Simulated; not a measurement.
# Co3W: a scan of the volume, part 3 of 4

This session on Co3W sets out to follow energy and moments against volume.

DFT r2SCAN, scalar-relativistic, plane waves, PAW. Earlier steps stand in the parts before.

### Step 8. V/V0 = 1.04, start: ferromagnetic

input.yaml

```yaml
crystal:
  lattice:
    - [3.613810929, 0.0, 0.0]
    - [0.0, 3.613810929, 0.0]
    - [0.0, 0.0, 3.613810929]
  atoms:
    - { symbol: Co, position: [0.5, 0.5, 0.0], spin: 3.0 }
    - { symbol: Co, position: [0.5, 0.0, 0.5], spin: 3.0 }
    - { symbol: Co, position: [0.0, 0.5, 0.5], spin: 3.0 }
    - { symbol: W, position: [0.0, 0.0, 0.0] }
basis:
  ecutwfc: 500
kpoints:
  mp_grid: { grid: [12, 12, 12] }
hamiltonian:
  xc: r2scan
scf:
  occupations: { method: gaussian, width: 0.1 }
  lower_state_search: "off"
output:
  forces: true
  stress: true
  eigenvalues: true
  populations: true
magnetization:
  spin_polarized: true
```

Command:

```console
$ dft run input.yaml --threads 1 --pin off --max-ram 2560MiB --backend cpu --events-out ev --progress --plain --runs-dir out
```

Standard output:

```text
Warning: RAYON_NUM_THREADS=1 ignored (pool sized by the plan → 1); use --threads N
Engine: dft, x86_64-unknown-linux-gnu
Pseudopotentials: kind: paw
Pseudopotential: Co, paw, valence charge 17, recommended cutoff 500 eV (meta_gga), Co.paw
Pseudopotential: W, paw, valence charge 14, recommended cutoff 500 eV (meta_gga), W.paw
Functional definition: r2SCAN
  parameter k0 = 0.174
  parameter k1 = 0.065
  parameter a1 = 4.9479
  exchange = r2scan_x(k0 = k0, k1 = k1, a1 = a1)
  correlation = r2scan_c
Crystal: 4 atoms, lattice volume = 47.195 Å³
Basis set: ecut = 500 eV, 1213 PW (Γ), exchange–correlation on 108×108×108 points (64 copies of the dense FFT grid, shifted against one another)
Bands: 45, of which v1, the nominal top of the filled ones, is band 33 counted from 1 (32 counted from 0)
Symmetry: 48 space group operations
Space group: Pm-3m (ITA 221), of the structure as read, at distance tolerance 3.6e-5 Å
Magnetic group: BNS 221.92 (UNI 1594), of the structure as read, at distance tolerance 3.6e-5 Å
k-points: 84 of 1728
Non-local potential: Co, projectors of the file, l = 0: 3, l = 1: 2, l = 2: 3, l = 3: 1
Non-local potential: W, projectors of the file, l = 0: 3, l = 1: 2, l = 2: 2, l = 3: 1
PAW form: soft (Blöchl's): semilocal exchange-correlation on the pseudo side does not see the compensation charge
PAW frozen core: Co, regenerated for the run's functional (the file was generated under x = pbe(κ = 0.804, μ = 0.2195149727645171), c = pbe(β = 0.06672455060314922))
PAW frozen core: W, regenerated for the run's functional (the file was generated under x = pbe(κ = 0.804, μ = 0.2195149727645171), c = pbe(β = 0.06672455060314922))
PAW one-centre angular grid: Co, 590 points (default); XC on 160 Gauss nodes
PAW one-centre angular grid: W, 590 points (default); XC on 160 Gauss nodes
Initial density: superposition of atomic densities (chi_scale 0.1, normalization cell)
Starting moments: Σ|m| = 9 μB on 3 of 4 sites
Initial wavefunctions: pseudopotential atomic-orbital guess
Functional: x = r2scan, c = r2scan; τ floored in thin density (d = 2e-4 eV/Å³)
SCF iter   1: F=-25788.894630 eV  HF=-25789.277886 eV  |F-HF|=3.83e-1  |Δ(HF+E_count)|=         —  Δρ=9.79e-2 (↑9.79e-2 ↓9.51e-2)  dr2=2.18e0  dr2_τ=8.80e-2  dr2_m=3.70e0  M=5.365 μB ∫|m|=6.094 μB  β_m=0.30  ethr=3.10e-3  ⟨swp⟩=6.0  Hψ=26954  notcnv=0  defer=53
preconditioner: auto → Kerker (q_TF=auto, 2.878 Å⁻¹)  [metal: Δε(μ)=0.002 eV  Ē_g=9.832 eV  σ=0.100 eV  W_gap=0.01  n_scr=18 (ndim 8)  ℏωp=31.1 eV  f_vac=0.000  D(μ)=6.26/eV (n_scr^D=80)]
spin=Collinear: Kerker preconditioning applied to the charge; magnetization (m = ρ↑ − ρ↓) channel mixes plain (no charge-response kernel on spin).
SCF iter   2: F=-25789.692674 eV  HF=-25789.637277 eV  |F-HF|=5.54e-2  |Δ(HF+E_count)|=   3.59e-1  Δρ=8.01e-2 (↑8.01e-2 ↓7.79e-2)  dr2=1.08e0  dr2_τ=7.95e-2  dr2_m=2.52e0  M=5.055 μB ∫|m|=5.851 μB  β_m=0.83  ethr=3.10e-3  ⟨swp⟩=2.0  Hψ=10831  notcnv=0  defer=710
Mixer restart at iter 2: flushing history
spin-set hold released at iteration 2 (the charge has settled, or the pull on large starting moments outlasts its swing): the magnetisation degrees of freedom join the quasi-Newton model from the next iteration; the mixer history was flushed
SCF iter   3: F=-25789.994300 eV  HF=-25790.064517 eV  |F-HF|=7.02e-2  |Δ(HF+E_count)|=   4.27e-1  Δρ=3.89e-2 (↑3.71e-2 ↓3.89e-2)  dr2=8.07e-1  dr2_τ=1.45e-2  dr2_m=5.08e-1  M=4.256 μB ∫|m|=5.521 μB  β_m=1.20  ethr=1.66e-3  ⟨swp⟩=2.2  Hψ=8843  notcnv=0  defer=710  κ⁻¹=1.0e0(r=1)
SCF iter   4: F=-25790.592918 eV  HF=-25790.270241 eV  |F-HF|=3.23e-1  |Δ(HF+E_count)|=   2.06e-1  Δρ=1.94e-2 (↑1.94e-2 ↓1.75e-2)  dr2=2.00e-1  dr2_τ=3.80e-3  dr2_m=1.01e-1  M=3.246 μB ∫|m|=4.986 μB  β_m=1.20  ethr=1.24e-3  ⟨swp⟩=2.3  Hψ=10042  notcnv=0  defer=724  κ⁻¹=1.3e-1(r=2)
SCF iter   5: F=-25790.872240 eV  HF=-25790.597483 eV  |F-HF|=2.75e-1  |Δ(HF+E_count)|=   3.27e-1  Δρ=1.42e-2 (↑1.27e-2 ↓1.42e-2)  dr2=7.59e-2  dr2_τ=1.15e-3  dr2_m=4.70e-2  M=2.452 μB ∫|m|=4.274 μB  β_m=1.20  ethr=3.08e-4  ⟨swp⟩=2.3  Hψ=12772  notcnv=0  defer=727  κ⁻¹=2.6e-2(r=3)
SCF iter   6: F=-25790.980664 eV  HF=-25790.735564 eV  |F-HF|=2.45e-1  |Δ(HF+E_count)|=   1.38e-1  Δρ=1.33e-2 (↑1.23e-2 ↓1.33e-2)  dr2=4.98e-2  dr2_τ=9.20e-4  dr2_m=4.37e-2  M=2.144 μB ∫|m|=3.944 μB  β_m=1.20  ethr=1.17e-4  ⟨swp⟩=2.0  Hψ=10150  notcnv=0  defer=736  κ⁻¹=8.8e-4(r=4)
SCF iter   7: F=-25791.216908 eV  HF=-25791.075506 eV  |F-HF|=1.41e-1  |Δ(HF+E_count)|=   3.40e-1  Δρ=6.08e-3 (↑5.43e-3 ↓6.08e-3)  dr2=1.25e-2  dr2_τ=4.58e-4  dr2_m=4.33e-3  M=1.463 μB ∫|m|=3.028 μB  β_m=1.20  ethr=7.66e-5  ⟨swp⟩=2.4  Hψ=14508  notcnv=0  defer=736  κ⁻¹=5.8e-4(r=5)
SCF iter   8: F=-25791.233858 eV  HF=-25791.134302 eV  |F-HF|=9.96e-2  |Δ(HF+E_count)|=   5.88e-2  Δρ=9.32e-3 (↑6.62e-3 ↓9.32e-3)  dr2=1.63e-2  dr2_τ=2.89e-4  dr2_m=2.05e-2  M=1.403 μB ∫|m|=2.944 μB  β_m=1.20  ethr=1.92e-5  ⟨swp⟩=2.4  Hψ=15076  notcnv=0  defer=736  κ⁻¹=3.7e-4(r=6)
SCF iter   9: F=-25791.257828 eV  HF=-25791.174681 eV  |F-HF|=8.31e-2  |Δ(HF+E_count)|=   4.04e-2  Δρ=7.20e-3 (↑5.58e-3 ↓7.20e-3)  dr2=1.00e-2  dr2_τ=1.85e-4  dr2_m=1.21e-2  M=1.328 μB ∫|m|=2.841 μB  β_m=1.20  ethr=1.92e-5  ⟨swp⟩=2.0  Hψ=8724  notcnv=0  defer=736  κ⁻¹=2.2e-4(r=7)
SCF iter  10: F=-25791.307180 eV  HF=-25791.294645 eV  |F-HF|=1.25e-2  |Δ(HF+E_count)|=   1.20e-1  Δρ=3.53e-3 (↑3.01e-3 ↓3.53e-3)  dr2=7.43e-3  dr2_τ=2.30e-4  dr2_m=1.49e-3  M=1.138 μB ∫|m|=2.373 μB  β_m=1.20  ethr=1.54e-5  ⟨swp⟩=2.6  Hψ=14497  notcnv=0  defer=736  κ⁻¹=1.3e-4(r=8)
SCF iter  11: F=-25791.311495 eV  HF=-25791.303257 eV  |F-HF|=8.24e-3  |Δ(HF+E_count)|=   8.61e-3  Δρ=4.65e-3 (↑3.30e-3 ↓4.65e-3)  dr2=1.91e-3  dr2_τ=7.96e-5  dr2_m=6.37e-3  M=1.142 μB ∫|m|=2.367 μB  β_m=1.20  ethr=1.14e-5  ⟨swp⟩=2.3  Hψ=14988  notcnv=0  defer=766  κ⁻¹=2.9e-4(r=8)
SCF iter  12: F=-25791.316704 eV  HF=-25791.314633 eV  |F-HF|=2.07e-3  |Δ(HF+E_count)|=   1.14e-2  Δρ=1.94e-3 (↑1.35e-3 ↓1.94e-3)  dr2=3.67e-4  dr2_τ=2.00e-5  dr2_m=8.50e-4  M=1.107 μB ∫|m|=2.260 μB  β_m=1.20  ethr=2.95e-6  ⟨swp⟩=2.0  Hψ=12721  notcnv=0  defer=766  κ⁻¹=4.4e-4(r=8)
SCF iter  13: F=-25791.317344 eV  HF=-25791.317510 eV  |F-HF|=1.66e-4  |Δ(HF+E_count)|=   2.88e-3  Δρ=1.49e-3 (↑9.68e-4 ↓1.49e-3)  dr2=9.01e-4  dr2_τ=2.15e-5  dr2_m=4.78e-4  M=1.088 μB ∫|m|=2.167 μB  β_m=1.20  ethr=5.65e-7  ⟨swp⟩=2.6  Hψ=13336  notcnv=0  defer=766  κ⁻¹=9.7e-5(r=8)
SCF iter  14: F=-25791.317817 eV  HF=-25791.317549 eV  |F-HF|=2.68e-4  |Δ(HF+E_count)|=   3.85e-5  Δρ=1.20e-3 (↑6.18e-4 ↓1.20e-3)  dr2=1.89e-4  dr2_τ=4.74e-6  dr2_m=3.38e-4  M=1.091 μB ∫|m|=2.178 μB  β_m=1.20  ethr=5.65e-7  ⟨swp⟩=2.2  Hψ=12381  notcnv=0  defer=766  κ⁻¹=4.6e-5(r=8)
SCF iter  15: F=-25791.318069 eV  HF=-25791.317957 eV  |F-HF|=1.12e-4  |Δ(HF+E_count)|=   4.08e-4  Δρ=5.39e-4 (↑2.58e-4 ↓5.39e-4)  dr2=4.07e-5  dr2_τ=7.04e-7  dr2_m=6.56e-5  M=1.085 μB ∫|m|=2.156 μB  β_m=1.20  ethr=2.91e-7  ⟨swp⟩=2.0  Hψ=10154  notcnv=0  defer=766  κ⁻¹=1.5e-5(r=8)
SCF iter  16: F=-25791.318142 eV  HF=-25791.318113 eV  |F-HF|=2.91e-5  |Δ(HF+E_count)|=   1.56e-4  Δρ=1.73e-4 (↑5.22e-5 ↓1.73e-4)  dr2=7.22e-6  dr2_τ=1.23e-7  dr2_m=4.71e-6  M=1.081 μB ∫|m|=2.138 μB  β_m=1.20  ethr=6.27e-8  ⟨swp⟩=2.0  Hψ=11195  notcnv=0  defer=766  κ⁻¹=3.6e-6(r=8)
SCF iter  17: F=-25791.318157 eV  HF=-25791.318153 eV  |F-HF|=4.42e-6  |Δ(HF+E_count)|=   3.99e-5  Δρ=6.77e-5 (↑6.77e-5 ↓5.05e-5)  dr2=4.91e-6  dr2_τ=6.00e-8  dr2_m=2.28e-7  M=1.078 μB ∫|m|=2.127 μB  β_m=1.20  ethr=1.11e-8  ⟨swp⟩=2.1  Hψ=11925  notcnv=0  defer=766  κ⁻¹=2.2e-6(r=8)
SCF iter  18: F=-25791.318160 eV  HF=-25791.318154 eV  |F-HF|=5.47e-6  |Δ(HF+E_count)|=   1.75e-6  Δρ=1.10e-4 (↑7.59e-5 ↓1.10e-4)  dr2=1.26e-6  dr2_τ=4.33e-8  dr2_m=3.54e-6  M=1.078 μB ∫|m|=2.127 μB  β_m=1.20  ethr=7.55e-9  ⟨swp⟩=2.1  Hψ=10386  notcnv=0  defer=766  κ⁻¹=5.1e-6(r=8)
SCF iter  19: F=-25791.318164 eV  HF=-25791.318162 eV  |F-HF|=1.61e-6  |Δ(HF+E_count)|=   7.69e-6  Δρ=3.62e-5 (↑3.62e-5 ↓1.52e-5)  dr2=3.00e-7  dr2_τ=7.88e-9  dr2_m=1.44e-7  M=1.077 μB ∫|m|=2.122 μB  β_m=1.20  ethr=1.94e-9  ⟨swp⟩=2.1  Hψ=11845  notcnv=0  defer=766  κ⁻¹=1.2e-6(r=8)
SCF iter  20: F=-25791.318164 eV  HF=-25791.318164 eV  |F-HF|=7.41e-7  |Δ(HF+E_count)|=   1.59e-6  Δρ=1.96e-5 (↑1.96e-5 ↓1.26e-5)  dr2=9.96e-8  dr2_τ=3.15e-9  dr2_m=4.35e-8  M=1.077 μB ∫|m|=2.120 μB  β_m=1.20  ethr=1.54e-10  ⟨swp⟩=9.2  Hψ=38333  notcnv=0  κ⁻¹=9.6e-7(r=8)
SCF iter  21: F=-25791.318165 eV  HF=-25791.318165 eV  |F-HF|=1.19e-7  |Δ(HF+E_count)|=   1.16e-6  Δρ=8.18e-6 (↑5.01e-6 ↓8.18e-6)  dr2=9.72e-9  dr2_τ=5.91e-10  dr2_m=9.34e-9  M=1.076 μB ∫|m|=2.119 μB  β_m=1.20  ethr=1.53e-10  ⟨swp⟩=5.4  Hψ=29985  notcnv=0  κ⁻¹=6.8e-7(r=8)
SCF iter  22: F=-25791.318165 eV  HF=-25791.318165 eV  |F-HF|=3.79e-8  |Δ(HF+E_count)|=   1.58e-7  Δρ=5.55e-6 (↑2.95e-6 ↓5.55e-6)  dr2=7.20e-9  dr2_τ=2.54e-10  dr2_m=1.83e-9  M=1.076 μB ∫|m|=2.118 μB  ethr=1.50e-11  ⟨swp⟩=4.2  Hψ=21231  notcnv=0
SCF 1 converged in 22 iterations: F = -25791.318165 eV  dr2 = 7.20e-9
this state was not tested for a lower state beside it, because the mixer in use, unlike msr1, does not test its closes by its own steps (another_mixer; see scf.mixing.algorithm and scf.lower_state_search)
SCF converged after 22 iterations
Magnetization: 1.0761 μB (33.0381 up, 31.9619 down)
Absolute magnetization: 2.1196 μB (∫|ρ↑−ρ↓|, with the PAW one-centre terms)
Spin contamination: 0.1330 ħ² per cell (⟨S²⟩ above its minimum at these occupations)
Per-site moments (μB) at R_I (Å): [(0.5152489198068639, 1.0540819632015572), (0.5152489198068647, 1.0540819632015572), (0.5152489198068645, 1.0540819632015572), (-0.20485718289725366, 1.0540819632015572)]
Free energy (F): -25791.318165 eV
Harris-Foulkes:  -25791.318165 eV  (|F-HF|=3.79e-8)
Internal energy: -25791.311211 eV  (E = F + TS)
E sigma→0 (E₀):  -25791.314688 eV
Entropy (-TS):   -0.006954 eV (-1.738 meV/atom)
Fermi energy:    20.548037 eV
--- Per-component energies (eV) ---
  E_band       = -836.151131
  E_kinetic    = 1818.222810
  E_local      = -9347.286909  (includes V_loc(G=0)·N_el)
  E_nonlocal   = 1366.398854
  E_hartree    = 3937.770199
  E_xc         = -723.250652
  E_vxc        = -951.966459  (∫ρ·V_xc dr)
  E_paw        = -13163.101250  (= ΣΔE_a)
  E_vpaw       = -1654.922390  (= ΣTr[D̂ρ^β])
  E_aug_tail   = 0.000062  (compensation charges beyond the density's cutoff)
  E_vtau       = 57.868158  (kinetic-family band-sum trace: ∫τ·v_τ [+ j·A + Jᵃ·Aᵃ] dr)
  E_ewald      = -9678.590757
  E_core_change = -1.473567  (= ΣΔE_core)
  E_smearing   = -0.006954  (= −TS)
  E_closure    = 0.000000  (closes the sum)
  Σ components = -25791.318165   (vs F -25791.318165, Δ=0.00e0)
--- Forces (eV/Å), atoms counted from 1 ---
  atom   1  Co     0.00000000     0.00000000    -0.00000000
  atom   2  Co     0.00000000    -0.00000000     0.00000000
  atom   3  Co     0.00000000    -0.00000000     0.00000000
  atom   4  W     -0.00000000    -0.00000000     0.00000000
  max |Σ_I F_I| component: 4.17e-28 eV/Å
--- Stress (GPa, compression-positive) ---
      -10.989649      -0.000000      -0.000000
       -0.000000     -10.989649       0.000000
        0.000000       0.000000     -10.989649
  P = ⅓ Tr σ = -10.9896 GPa (-109.896 kbar)
--- Band table (eV; the first three rows and the last of 168) ---
  k-point 0 ↑: bands = ["-78.5470", "-78.5089", "-78.5089", "-55.9723", "-40.4389", "-40.4389", "-40.4389", "-40.3288", "-40.3288", "-40.3288", "-40.2685", "-40.2685", "-40.2685", "-19.5012", "-19.5012", "-19.5012", "10.6903", "14.4211", "14.4211", "15.6350", "15.6350", "15.6350", "15.9018", "18.1217", "18.1217", "18.1217", "19.6206", "19.6206", "20.0552", "20.1201", "20.1201", "20.1201", "22.1369", "22.1369", "23.1088", "23.1088", "23.1088", "23.4887", "23.4887", "23.4887", "30.8027", "33.0221", "33.0221", "33.0221", "33.9644"]
  k-point 1 ↑: bands = ["-78.5464", "-78.5095", "-78.5089", "-55.9722", "-40.4372", "-40.4372", "-40.4361", "-40.3293", "-40.3293", "-40.3290", "-40.2715", "-40.2697", "-40.2697", "-19.5061", "-19.5015", "-19.5015", "10.7951", "14.4812", "14.4850", "15.6730", "15.6816", "15.6816", "15.9352", "18.0766", "18.1540", "18.1540", "19.5812", "19.6299", "19.9720", "19.9720", "20.0185", "20.1202", "21.8557", "22.0780", "22.4961", "22.4961", "23.0146", "23.4772", "24.2134", "24.2134", "31.0199", "32.5253", "33.1394", "33.1394", "34.0823"]
  k-point 2 ↑: bands = ["-78.5447", "-78.5111", "-78.5089", "-55.9721", "-40.4323", "-40.4323", "-40.4276", "-40.3308", "-40.3308", "-40.3294", "-40.2801", "-40.2730", "-40.2730", "-19.5193", "-19.5021", "-19.5021", "11.1027", "14.6536", "14.6539", "15.7848", "15.8205", "15.8205", "16.0322", "17.9449", "18.2491", "18.2491", "19.4652", "19.5747", "19.5747", "19.6540", "19.9084", "20.1205", "21.1174", "21.8294", "21.8294", "21.9174", "22.8034", "23.4464", "25.1927", "25.1927", "31.3802", "31.7898", "33.3331", "33.3331", "34.3912"]
  k-point 83 ↓: bands = ["-77.6466", "-77.6466", "-77.6466", "-56.1003", "-39.6513", "-39.6513", "-39.6513", "-39.4919", "-39.4919", "-39.4919", "-39.4791", "-39.2521", "-39.2521", "-19.7221", "-19.7221", "-19.7221", "14.6730", "14.6730", "14.6730", "15.5139", "18.5101", "18.5101", "18.6025", "18.6025", "18.6025", "18.7282", "18.7282", "18.7282", "19.6817", "20.2060", "20.2060", "20.2060", "21.0871", "21.0871", "21.0871", "22.2489", "22.2489", "22.2489", "23.0796", "23.0796", "27.8050", "30.2942", "30.2942", "30.2942", "38.8401"]
--- Löwdin populations: 4 sites ---
  site symbol       q [e]    m [muB]
     0     Co     16.7589     0.5156
     1     Co     16.7589     0.5156
     2     Co     16.7589     0.5156
     3      W     13.9187    -0.3412
  spilling = 0.012378 (of n_electrons = 65.000000)
```

Wall time 3 min (1 thread of Intel Xeon at 2.50GHz (Skylake/Cascade Lake), shared host); peak memory 0.67 GiB.

Result: -6447.8287 eV/atom at zero smearing, pressure -10.99 GPa and no gap on the mesh. Site moments in spheres: Co +0.52 (×3), W -0.20 μB; cell moment 1.08 μB. The log warns that the state wasn't tested for a lower one.

(Continued in part 4 of 4.)
